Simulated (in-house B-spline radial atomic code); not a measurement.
# Db³⁴⁺: excited configurations

Aim: the energies of several excited configurations of Db³⁴⁺ above a reference configuration, each from its own self-consistent run.

Method: Dirac-Hartree-Fock, average of configuration, Fermi nucleus, basis-set limit. Code: in-house B-spline radial atomic code version 1.

## Step 1: The atom as given

* element: dubnium (Z = 105)
* charge: +34
* electrons: 71
* configuration: [Xe] 4f14 5d3
* Hamiltonian: Dirac-Coulomb
* nucleus: Fermi, rms radius 5.960 fm

The outer shells:

[Xe] 4f14 5d3
```
[Xe] core
4f [↑↓][↑↓][↑↓][↑↓][↑↓][↑↓][↑↓]
5d [↑ ][↑ ][↑ ][  ][  ]
```

The boxes draw the filling by Hund's rule, which heavy ions in jj coupling don't follow; these runs average over all states of the configuration.

The run's settings:

```ini
Z = 105
electrons = 71.0
configuration = [Xe] 4f14 5d3
hamiltonian = dirac
method = hf
spin_polarised = False
nucleus = fermi
rms_radius = 5.959947587995139
mass_number = 268
atomic_mass = 268.125669
speed_of_light = 137.035999084
```

This reference run was done before. Its total energy is -39177.396070 hartree, and its levels are (the highest eight at most):

| orbital | occupation | energy (eV) | <r> (bohr) |
| --- | --- | --- | --- |
| 4d5/2 | 6 | -2252.03 | 0.2926 |
| 4f5/2 | 6 | -1804.22 | 0.2717 |
| 4f7/2 | 8 | -1778.36 | 0.2766 |
| 5s1/2 | 2 | -1545.40 | 0.4933 |
| 5p1/2 | 2 | -1441.09 | 0.4999 |
| 5p3/2 | 4 | -1277.33 | 0.5593 |
| 5d3/2 | 1.2 | -1128.96 | 0.5763 |
| 5d5/2 | 1.8 | -1101.58 | 0.5923 |

## Step 2: Configuration [Kr] 4d9 4f13 5s2 5p6 5d3 7s1 7p1

Settings: those of step 1 with these lines changed.

```diff
@@ -2,3 +2,3 @@
 electrons = 71.0
-configuration = [Xe] 4f14 5d3
+configuration = [Kr] 4d9 4f13 5s2 5p6 5d3 7s1 7p1
 hamiltonian = dirac
```

From the run's result record (rounded, not every field):

```text
{
  "status": "converged",
  "scf [iteration, energy, orbital gradient]": [
    [1, -38817.2151914, 7.82],
    [2, -39038.0628082, 2.93],
    [3, -39063.6836808, 0.937],
    [4, -39066.7414298, 0.303],
    [5, -39067.083182, 0.111],
    [6, -39067.1293312, 0.00273],
    [7, -39067.1293502, 0.000177],
    [8, -39067.1293503, 8.1e-06],
    [9, -39067.1293503, 1.26e-07]
  ],
  "energy [hartree]": {"total": -39067.1293503, "kinetic": 52425.1835378, "nuclear": -102011.356974, "coulomb": 11058.0843229, "exact_exchange": -539.04023719},
  "breit [hartree]": {"gaunt": 68.49472, "retardation": -7.046031, "frequency_dependence": -1.90756},
  "qed [hartree]": {"self_energy": 62.15506, "uehling": -19.48598, "wichmann_kroll": 1.17989},
  "recoil [hartree]": 0.04213507,
  "total_with_corrections [hartree]": -38963.6971125,
  "orbitals [hartree, bohr; first row names the columns]": [
    ["name", "occ", "eps", "<r>"],
    ["1s1/2", 2.0, -5998.9666, 0.01106],
    ["2s1/2", 2.0, -1225.5236, 0.045455],
    ["2p1/2", 2.0, -1188.5312, 0.035978],
    ["2p3/2", 4.0, -910.04662, 0.048109],
    ["3s1/2", 2.0, -357.64433, 0.11921],
    ["3p1/2", 2.0, -340.57323, 0.11102],
    ["3p3/2", 4.0, -273.45184, 0.13243],
    ["3d3/2", 4.0, -247.38661, 0.11356],
    ["3d5/2", 6.0, -235.09978, 0.1196],
    ["4s1/2", 2.0, -129.51396, 0.25418],
    ["4p1/2", 2.0, -121.37012, 0.25034],
    ["4p3/2", 4.0, -102.04298, 0.28771],
    ["4d3/2", 3.6, -89.531868, 0.27929],
    ["4d5/2", 5.4, -86.144311, 0.28956],
    ["4f5/2", 5.5714, -69.879571, 0.26774],
    ["4f7/2", 7.4286, -68.903341, 0.27245],
    ["5s1/2", 2.0, -59.013494, 0.48584],
    ["5p1/2", 2.0, -55.133848, 0.49163],
    ["5p3/2", 4.0, -48.845476, 0.54915],
    ["5d3/2", 1.2, -43.324259, 0.56348],
    ["5d5/2", 1.8, -42.25764, 0.57893],
    ["7s1/2", 1.0, -21.505727, 1.2407],
    ["7p1/2", 0.33333, -20.556122, 1.2689],
    ["7p3/2", 0.66667, -19.146915, 1.3604]
  ],
  "sum_r [bohr^k]": {"-1": 972.0018, "1": 19.22439, "2": 10.12193},
  "energy_minus_base [hartree]": 110.26672,
  "energy_minus_base_with_corrections [hartree]": 110.216258
}
```

It took 1.4 s on 1 thread, shared host.

energy_minus_base is the energy less that of the reference run.

## Step 3: Configuration [Kr] 4d8 4f14 5s2 5p6 5d5

Settings: those of step 2 with these lines changed.

```diff
@@ -2,3 +2,3 @@
 electrons = 71.0
-configuration = [Kr] 4d9 4f13 5s2 5p6 5d3 7s1 7p1
+configuration = [Kr] 4d8 4f14 5s2 5p6 5d5
 hamiltonian = dirac
```

Main fields:

```text
{
  "status": "converged",
  "scf [iteration, energy, orbital gradient]": [
    [1, -38840.6581563, 7.76],
    [2, -39060.767659, 2.86],
    [3, -39087.7920582, 0.904],
    [4, -39090.9616718, 0.309],
    [5, -39091.3127976, 0.107],
    [6, -39091.3604168, 0.00282],
    [7, -39091.3604372, 0.000249],
    [8, -39091.3604374, 1.25e-05],
    [9, -39091.3604374, 2.58e-07]
  ],
  "energy [hartree]": {"total": -39091.3604374, "kinetic": 52437.4993134, "nuclear": -102167.474228, "coulomb": 11180.4002108, "exact_exchange": -541.785733306},
  "breit [hartree]": {"gaunt": 68.43298, "retardation": -7.037656, "frequency_dependence": -1.9054},
  "qed [hartree]": {"self_energy": 62.12309, "uehling": -19.4774, "wichmann_kroll": 1.179393},
  "recoil [hartree]": 0.04212562,
  "total_with_corrections [hartree]": -38988.0033083,
  "orbitals [hartree, bohr; first row names the columns]": [
    ["name", "occ", "eps", "<r>"],
    ["1s1/2", 2.0, -5997.3841, 0.01106],
    ["2s1/2", 2.0, -1223.7742, 0.045451],
    ["2p1/2", 2.0, -1186.8256, 0.035974],
    ["2p3/2", 4.0, -908.28405, 0.048103],
    ["3s1/2", 2.0, -355.68743, 0.11922],
    ["3p1/2", 2.0, -338.63599, 0.11102],
    ["3p3/2", 4.0, -271.51027, 0.13244],
    ["3d3/2", 4.0, -245.46124, 0.11357],
    ["3d5/2", 6.0, -233.16787, 0.11962],
    ["4s1/2", 2.0, -127.66791, 0.25445],
    ["4p1/2", 2.0, -119.50471, 0.2506],
    ["4p3/2", 4.0, -100.23841, 0.28822],
    ["4d3/2", 3.2, -87.862162, 0.2795],
    ["4d5/2", 4.8, -84.493406, 0.2898],
    ["4f5/2", 6.0, -68.050134, 0.2687],
    ["4f7/2", 8.0, -67.082396, 0.27345],
    ["5s1/2", 2.0, -57.676209, 0.48901],
    ["5p1/2", 2.0, -53.857099, 0.49516],
    ["5p3/2", 4.0, -47.686175, 0.55355],
    ["5d3/2", 2.0, -42.086789, 0.56967],
    ["5d5/2", 3.0, -41.043613, 0.58566]
  ],
  "sum_r [bohr^k]": {"-1": 973.4884, "1": 17.86668, "2": 7.262921},
  "energy_minus_base [hartree]": 86.0356328,
  "energy_minus_base_with_corrections [hartree]": 85.9100626
}
```

Run time: 1 s. Hardware: 1 thread, shared host.

## Step 4: Energies above the reference

| net move | configuration | energy above the reference (eV) | with Breit, QED, recoil (eV) | largest <r> (bohr) |
| --- | --- | --- | --- | --- |
| 2×4d → 2×5d | [Kr] 4d8 4f14 5s2 5p6 5d5 | 2341.15 | 2337.73 | 0.586 |
| 4d, 4f → 7p, 7s | [Kr] 4d9 4f13 5s2 5p6 5d3 7s1 7p1 | 3000.51 | 2999.14 | 1.36 |

**Reading.** At the bottom stands 2×4d → 2×5d (2341.15 eV), at the top 4d, 4f → 7p, 7s (3000.51 eV). Koopmans' estimate of the ionisation threshold is 1101.58 eV; 2 configurations exceed it by over 2 % and could autoionise. Two partly filled shells share a symmetry and can mix in the average, which may lower the energy, for: 2×4d → 2×5d; 4d, 4f → 7p, 7s. These are averages over configurations, without correlation, not spectroscopic levels.
